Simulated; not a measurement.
# CH6AlFSi: single points with varied inputs

Aim: run CH6AlFSi under a spread of inputs, and see what each costs and gives.

The runs use an electronic-structure code, Gaussian basis; the settings change from run to run.

### 1 The relaxed structure

The structure was relaxed beforehand with PBE0-D4 in a triple-zeta def2 set.

SMILES `F[CH]([AlH2])[SiH3]`, 10 atoms, charge 0, spin multiplicity 1.

Atoms are counted from 1 here; the program's logs count them from 0.

Bond lengths: F1–C2 1.412 Å, C2–Al3 1.978 Å, C2–Si4 1.890 Å, C2–H5 1.101 Å, Al3–H6 1.582 Å, Al3–H7 1.587 Å, Si4–H8 1.488 Å, Si4–H9 1.486 Å, Si4–H10 1.488 Å. Angles: F1–C2–Al3 110.8°, F1–C2–Si4 109.0°, F1–C2–H5 107.4°, Al3–C2–Si4 114.1°, Al3–C2–H5 108.9°, Si4–C2–H5 106.4°, C2–Al3–H6 119.9°, C2–Al3–H7 117.4°, H6–Al3–H7 122.7°, C2–Si4–H8 110.3°, C2–Si4–H9 111.5°, C2–Si4–H10 107.5°, H8–Si4–H9 108.8°, H8–Si4–H10 108.7°, H9–Si4–H10 109.9°.

### 2 B3LYP/def2-TZVP

Options: charge -1, multiplicity 2, D3(BJ) dispersion, relativity set to scalar.

in.yaml

```yaml
crystal:
  periodic: [false, false, false]
  atoms:
    - {symbol: F, position_ang: [-1.210467, 1.537280, -0.154652]}
    - {symbol: C, position_ang: [-0.055371, 0.727966, -0.227761]}
    - {symbol: Al, position_ang: [0.795679, 0.558152, 1.550125]}
    - {symbol: Si, position_ang: [-0.510920, -0.923768, -1.024786]}
    - {symbol: H, position_ang: [0.649947, 1.220828, -0.915037]}
    - {symbol: H, position_ang: [0.080410, 1.158490, 2.826876]}
    - {symbol: H, position_ang: [2.182234, -0.209267, 1.625512]}
    - {symbol: H, position_ang: [-1.384552, -1.713183, -0.114506]}
    - {symbol: H, position_ang: [-1.216600, -0.729222, -2.317734]}
    - {symbol: H, position_ang: [0.752743, -1.678478, -1.245037]}
basis:
  gaussian: {orbitals: def2-TZVP}
total_charge: -1
magnetization: {spin_polarized: true, initial_magnetization: 1}
hamiltonian: {xc: {name: B3LYP}, dispersion: d3bj, pseudopotentials: {relativity: scalar}}
output: {forces: true}
```

On the command line:

```
> dft run in.yaml --threads 2 --pin off --events-out ev --progress --plain --max-ram 4352MiB
```

The program printed, shortened:

```text
Functional definition: B3LYP
  name "B3LYP"
  cite "Stephens, Devlin, Chabalowski & Frisch, J. Phys. Chem. 98, 11623 (1994) doi:10.1021/j100096a001"
  cite "Becke, Phys. Rev. A 38, 3098 (1988) doi:10.1103/PhysRevA.38.3098"
  cite "Lee, Yang & Parr, Phys. Rev. B 37, 785 (1988) doi:10.1103/PhysRevB.37.785"
  cite "Vosko, Wilk & Nusair, Can. J. Phys. 58, 1200 (1980) doi:10.1139/p80-159"
[...]
1120 factors; their error is unknown
[...]
mean field -18357.00119938 eV, -674.6073512549 hartree, gradient 3.5e-5 eV, S^2 0.753630; 0 other end points of the search recorded, 0 dependent functions left out
[...]
reference -18357.00150399 eV, -674.6073624490 hartree; 25, 24 occupied and 147, 148 virtual orbitals, 1120 factors
Total energy: -18357.35165852 eV, -674.6202303909 hartree
Relativity: scalar
Atom 0 at    -1.210467     1.537280    -0.154652 Å, force    -0.707506     0.518644    -0.089920 eV/Å
Atom 1 at    -0.055371     0.727966    -0.227761 Å, force     0.478881    -0.638529    -0.739676 eV/Å
Atom 2 at     0.795679     0.558152     1.550125 Å, force     0.401062    -0.000520     0.670686 eV/Å
Atom 3 at    -0.510920    -0.923768    -1.024786 Å, force     0.164610     0.442731     0.730310 eV/Å
Atom 4 at     0.649947     1.220828    -0.915037 Å, force    -0.125281     0.025299     0.009154 eV/Å
Atom 5 at     0.080410     1.158490     2.826876 Å, force    -0.162557     0.018881     0.129788 eV/Å
Atom 6 at     2.182234    -0.209267     1.625512 Å, force     0.179867    -0.085891    -0.054450 eV/Å
Atom 7 at    -1.384552    -1.713183    -0.114506 Å, force    -0.027738    -0.054014    -0.166100 eV/Å
Atom 8 at    -1.216600    -0.729222    -2.317734 Å, force    -0.101811    -0.166042    -0.352770 eV/Å
Atom 9 at     0.752743    -1.678478    -1.245037 Å, force    -0.099527    -0.060558    -0.137022 eV/Å
Dipole moment:    -0.493091    -0.222699    -1.143447 e Å
```

Wall time 7 s (2 threads of Arm Neoverse V1, shared host); peak memory 0.49 GiB.

Largest force 1.088 eV/Å, ⟨S²⟩ 0.754.

### 3 r2SCAN50/ANO-RCC-VTZP

This run has charge +1, multiplicity 2, restricted open-shell orbitals, a point charge of -1.00 e beside it, D3(BJ) with three-body dispersion, high accuracy.

in.yaml: that of step 2 with these lines changed.

```diff
@@ -14,6 +14,7 @@
 basis:
-  gaussian: {orbitals: def2-TZVP}
-total_charge: -1
-magnetization: {spin_polarized: true, initial_magnetization: 1}
-hamiltonian: {xc: {name: B3LYP}, dispersion: d3bj, pseudopotentials: {relativity: scalar}}
+  gaussian: {orbitals: ANO-RCC-VTZP, point_charges: [{charge: -1.00, position_ang: [6.832, 0.684, 0.431]}]}
+total_charge: 1
+magnetization: {spin_polarized: false, initial_magnetization: 1}
+hamiltonian: {xc: {name: r2SCAN50}, dispersion: d3bjatm}
+accuracy: high
 output: {forces: true}
```

Same command.

The program printed, shortened:

```text
Functional definition: r2SCAN50
  name "r2SCAN50"
  cite "Bursch, Neugebauer, Ehlert & Grimme, J. Chem. Phys. 156, 134105 (2022) doi:10.1063/5.0086040"
  cite "Furness, Kaplan, Ning, Perdew & Sun, J. Phys. Chem. Lett. 11, 8208 (2020) doi:10.1021/acs.jpclett.0c02405"
  cite "Furness, Kaplan, Ning, Perdew & Sun, J. Phys. Chem. Lett. 11, 9248 (2020) doi:10.1021/acs.jpclett.0c03077"
  parent r2scan
[...]
4061 factors; integrals over basis functions are off by at most 3.4e-9 eV
[...]
mean field -18346.19749704 eV, -674.2103225168 hartree, gradient 7.2e-8 eV, S^2 0.750000; 2 other end points of the search recorded, 0 dependent functions left out
[...]
reference -18346.19749964 eV, -674.2103226126 hartree; 24, 23 occupied and 188, 189 virtual orbitals, 4061 factors
Total energy: -18346.26905504 eV, -674.2129522249 hartree
Relativity: scalar
Atom 0 at    -1.210467     1.537280    -0.154652 Å, force     2.923895    -1.831702     0.200341 eV/Å
Atom 1 at    -0.055371     0.727966    -0.227761 Å, force    -3.315517     3.065781    -2.862529 eV/Å
Atom 2 at     0.795679     0.558152     1.550125 Å, force     1.378071    -0.380736     2.806938 eV/Å
Atom 3 at    -0.510920    -0.923768    -1.024786 Å, force    -0.379823    -2.871390    -0.040879 eV/Å
Atom 4 at     0.649947     1.220828    -0.915037 Å, force     0.076813     0.335973     0.736546 eV/Å
Atom 5 at     0.080410     1.158490     2.826876 Å, force    -0.265337     0.039480    -0.677682 eV/Å
Atom 6 at     2.182234    -0.209267     1.625512 Å, force    -0.346308     0.055433    -0.661922 eV/Å
Atom 7 at    -1.384552    -1.713183    -0.114506 Å, force     0.210761     0.410635    -0.074407 eV/Å
Atom 8 at    -1.216600    -0.729222    -2.317734 Å, force     0.188226     0.657155     0.365648 eV/Å
Atom 9 at     0.752743    -1.678478    -1.245037 Å, force    -0.132132     0.523488     0.201615 eV/Å
Dipole moment:     0.698625    -0.034125     0.078594 e Å
```

It took 7.4 min on 2 threads of Arm Neoverse V1, shared host; peak memory 2 GiB.

Largest force 5.347 eV/Å.

### 4 PBE0/def2-TZVPP

Set apart from the defaults: a grid of angular degree 47, D3(BJ) dispersion, high accuracy.

in.yaml: that of step 3 with these lines changed.

```diff
@@ -14,6 +14,4 @@
 basis:
-  gaussian: {orbitals: ANO-RCC-VTZP, point_charges: [{charge: -1.00, position_ang: [6.832, 0.684, 0.431]}]}
-total_charge: 1
-magnetization: {spin_polarized: false, initial_magnetization: 1}
-hamiltonian: {xc: {name: r2SCAN50}, dispersion: d3bjatm}
+  gaussian: {orbitals: def2-TZVPP, final_grid: {core_spheres: 20, valence_spheres: 16, degree: 47}}
+hamiltonian: {xc: {name: PBE0}, dispersion: d3bj}
 accuracy: high
```

Same command.

The program printed, shortened:

```text
Functional definition: PBE0
  name "PBE0"
  cite "Adamo & Barone, J. Chem. Phys. 110, 6158 (1999) doi:10.1063/1.478522"
  cite "Perdew, Burke & Ernzerhof, Phys. Rev. Lett. 77, 3865 (1996) doi:10.1103/PhysRevLett.77.3865"
  parent pbe
[...]
4031 factors; integrals over basis functions are off by at most 3.6e-8 eV
[...]
mean field -18316.64045026 eV, -673.1241210823 hartree, gradient 2.8e-8 eV, S^2 0.000000; 0 other end points of the search recorded, 0 dependent functions left out
[...]
reference -18316.64045372 eV, -673.1241212096 hartree; 24, 24 occupied and 206, 206 virtual orbitals, 4031 factors
Total energy: -18316.81142067 eV, -673.1304041288 hartree
Atom 0 at    -1.210467     1.537280    -0.154652 Å, force     0.004742    -0.002568    -0.002309 eV/Å
Atom 1 at    -0.055371     0.727966    -0.227761 Å, force     0.013467     0.008747    -0.017789 eV/Å
Atom 2 at     0.795679     0.558152     1.550125 Å, force     0.003723    -0.001436     0.005352 eV/Å
Atom 3 at    -0.510920    -0.923768    -1.024786 Å, force     0.003214     0.002399     0.002395 eV/Å
Atom 4 at     0.649947     1.220828    -0.915037 Å, force    -0.020732    -0.011091     0.019922 eV/Å
Atom 5 at     0.080410     1.158490     2.826876 Å, force     0.005269    -0.005163    -0.012052 eV/Å
Atom 6 at     2.182234    -0.209267     1.625512 Å, force    -0.010472     0.003991    -0.000518 eV/Å
Atom 7 at    -1.384552    -1.713183    -0.114506 Å, force     0.004412     0.002816    -0.004232 eV/Å
Atom 8 at    -1.216600    -0.729222    -2.317734 Å, force     0.003259    -0.000827     0.007332 eV/Å
Atom 9 at     0.752743    -1.678478    -1.245037 Å, force    -0.006884     0.003131     0.001899 eV/Å
Dipole moment:     0.264182    -0.071690    -0.041756 e Å
```

Wall time 32 s (2 threads of Arm Neoverse V1, shared host); peak memory 1.4 GiB.

Largest force 0.031 eV/Å, dipole 1.33 D.

### 5 LC-wPBE/aug-cc-pVTZ

This run has unrestricted orbitals, atoms shaken by 0.08 Å, the search for lower states set to light.

in.yaml

```yaml
crystal:
  periodic: [false, false, false]
  atoms:
    - {symbol: F, position_ang: [-1.264158, 1.501274, -0.144862]}
    - {symbol: C, position_ang: [-0.054883, 0.592792, -0.308821]}
    - {symbol: Al, position_ang: [0.818355, 0.529093, 1.599399]}
    - {symbol: Si, position_ang: [-0.297500, -1.071582, -0.987084]}
    - {symbol: H, position_ang: [0.615883, 1.210823, -0.901763]}
    - {symbol: H, position_ang: [0.012035, 1.203670, 2.889391]}
    - {symbol: H, position_ang: [2.097189, -0.086837, 1.639875]}
    - {symbol: H, position_ang: [-1.351314, -1.758022, -0.065662]}
    - {symbol: H, position_ang: [-1.119783, -0.730261, -2.337524]}
    - {symbol: H, position_ang: [0.779221, -1.633937, -1.260273]}
basis:
  gaussian: {orbitals: aug-cc-pVTZ}
magnetization: {spin_polarized: true, initial_magnetization: 0}
hamiltonian: {xc: {name: LC-wPBE}}
scf: {lower_state_search: light}
output: {forces: true}
```

Same command.

The program printed, shortened:

```text
Functional definition: LC-wPBE
  name "LC-wPBE"
  cite "Vydrov & Scuseria, J. Chem. Phys. 125, 234109 (2006) doi:10.1063/1.2409292"
  cite "Heyd & Scuseria, J. Chem. Phys. 120, 7274 (2004) doi:10.1063/1.1668634"
  cite "Ernzerhof & Perdew, J. Chem. Phys. 109, 3313 (1998) doi:10.1063/1.476928"
  cite "Perdew, Burke & Ernzerhof, Phys. Rev. Lett. 77, 3865 (1996) doi:10.1103/PhysRevLett.77.3865"
  parent pbe
[...]
1473 factors; their error is unknown
764 factors; integrals over basis functions are off by at most 4.1e-5 eV
[...]
mean field -18318.51036522 eV, -673.1928391897 hartree, gradient 1.9e-5 eV, S^2 0.000000; 0 other end points of the search recorded, 0 dependent functions left out
[...]
reference -18318.51036523 eV, -673.1928391901 hartree; 24, 24 occupied and 306, 306 virtual orbitals, 1473 factors
Total energy: -18318.51036523 eV, -673.1928391901 hartree
Atom 0 at    -1.264158     1.501274    -0.144862 Å, force     1.651799    -1.997902    -0.474695 eV/Å
Atom 1 at    -0.054883     0.592792    -0.308821 Å, force    -0.134433     2.851122     2.847339 eV/Å
Atom 2 at     0.818355     0.529093     1.599399 Å, force    -3.812741     1.939186    -0.552936 eV/Å
Atom 3 at    -0.297500    -1.071582    -0.987084 Å, force    -9.683564     3.412201    -0.358741 eV/Å
Atom 4 at     0.615883     1.210823    -0.901763 Å, force     0.158170    -0.096351    -0.237212 eV/Å
Atom 5 at     0.012035     1.203670     2.889391 Å, force     0.541380    -0.466089    -0.799028 eV/Å
Atom 6 at     2.097189    -0.086837     1.639875 Å, force     2.769687    -1.358266     0.216220 eV/Å
Atom 7 at    -1.351314    -1.758022    -0.065662 Å, force     1.115687     0.066174    -0.610225 eV/Å
Atom 8 at    -1.119783    -0.730261    -2.337524 Å, force     0.927491    -0.847379     1.243352 eV/Å
Atom 9 at     0.779221    -1.633937    -1.260273 Å, force     6.466522    -3.502697    -1.274075 eV/Å
Dipole moment:     0.593400    -0.274485     0.094018 e Å
```

Run time: 22 s. Hardware: 2 threads of Arm Neoverse V1, shared host; peak memory 1.1 GiB.

Largest force 10.273 eV/Å, dipole 3.17 D, ⟨S²⟩ 0.000.

[end of part 1 of 2]
